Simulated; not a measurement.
Program: an electronic-structure code.

The input (input.yaml):

```yaml
crystal:
  lattice:
    - [0.0, 4.348, 4.348]
    - [4.348, 0.0, 4.348]
    - [4.348, 4.348, 0.0]
  atoms:
    - { symbol: Si, position: [-0.0781012, -0.01734443, 0.1877525] }
    - { symbol: C, position: [0.15037837, 0.12364801, 0.12074532] }
    - { symbol: Si, position: [0.01124817, -0.00252877, 0.49534405] }
    - { symbol: C, position: [0.15355042, 0.18741401, 0.51967073] }
    - { symbol: Si, position: [0.01544755, 0.48282915, -0.01307951] }
    - { symbol: C, position: [0.16425713, 0.55538924, 0.13035208] }
    - { symbol: Si, position: [-0.00366594, 0.53927738, 0.48228771] }
    - { symbol: C, position: [0.14805743, 0.61525805, 0.6172843] }
    - { symbol: Si, position: [0.51856868, -0.01164352, -0.01127801] }
    - { symbol: C, position: [0.61947375, 0.12364845, 0.12071207] }
    - { symbol: Si, position: [0.51019111, -0.0025426, 0.49529174] }
    - { symbol: C, position: [0.63561566, 0.12401928, 0.6189546] }
    - { symbol: Si, position: [0.52906905, 0.48281731, -0.01309879] }
    - { symbol: C, position: [0.6426731, 0.61464595, 0.1142429] }
    - { symbol: Si, position: [0.51625114, 0.49184085, 0.48988481] }
    - { symbol: C, position: [0.63367642, 0.61522177, 0.61724887] }
    - { symbol: As, position: [0.13949517, 0.89759028, 0.83792231] }
magnetization:
  spin_polarized: true
basis:
  ecutwfc: 420.0
kpoints:
  mp_grid: { grid: [3, 3, 3] }
hamiltonian:
  xc: pbe
  pseudopotentials: { kind: paw, paw: { folder: soft_1 } }
scf:
  occupations: { method: fermi_dirac, width: 0.05 }
  lower_state_search: "off"
  max_iter: 81
neb:
  images: 3
  f_tol: 0.05
  max_iterations: 6
  order_check: false
  final_atoms:
    - { symbol: Si, position: [-0.0781012, -0.01734443, 0.1877525] }
    - { symbol: C, position: [0.15037837, 0.12364801, 0.12074532] }
    - { symbol: Si, position: [0.01124817, -0.00252877, 0.49534405] }
    - { symbol: C, position: [0.15355042, 0.18741401, 0.51967073] }
    - { symbol: Si, position: [0.01544755, 0.48282915, -0.01307951] }
    - { symbol: C, position: [0.16425713, 0.55538924, 0.13035208] }
    - { symbol: Si, position: [-0.00366594, 0.53927738, 0.48228771] }
    - { symbol: C, position: [0.14805743, 0.61525805, 0.6172843] }
    - { symbol: Si, position: [0.51856868, -0.01164352, -0.01127801] }
    - { symbol: C, position: [0.61947375, 0.12364845, 0.12071207] }
    - { symbol: Si, position: [0.51019111, -0.0025426, 0.49529174] }
    - { symbol: C, position: [0.63561566, 0.12401928, 0.6189546] }
    - { symbol: Si, position: [0.52906905, 0.48281731, -0.01309879] }
    - { symbol: C, position: [0.6426731, 0.61464595, 0.1142429] }
    - { symbol: Si, position: [0.51625114, 0.49184085, 0.48988481] }
    - { symbol: C, position: [0.63367642, 0.61522177, 0.61724887] }
    - { symbol: As, position: [0.13949517, 0.89759028, 0.83792231] }
```

Launched with:

```bash
$ dft run input.yaml --threads 2 --pin off --max-ram 5120MiB --backend cpu --events-out ev --progress --plain --runs-dir out
```

Q: What does the program answer?

A: The input was rejected before any iteration.

```
Error: invalid value for `neb.final_atoms`: is identical to crystal.atoms — the two endpoints must differ for a path to exist
```

Run time: the PBE path search behind this (17 atoms in its input) lasted 0.02 s of wall time on 2 threads of Arm Neoverse V2. The host was shared with other jobs. The program was a development build.
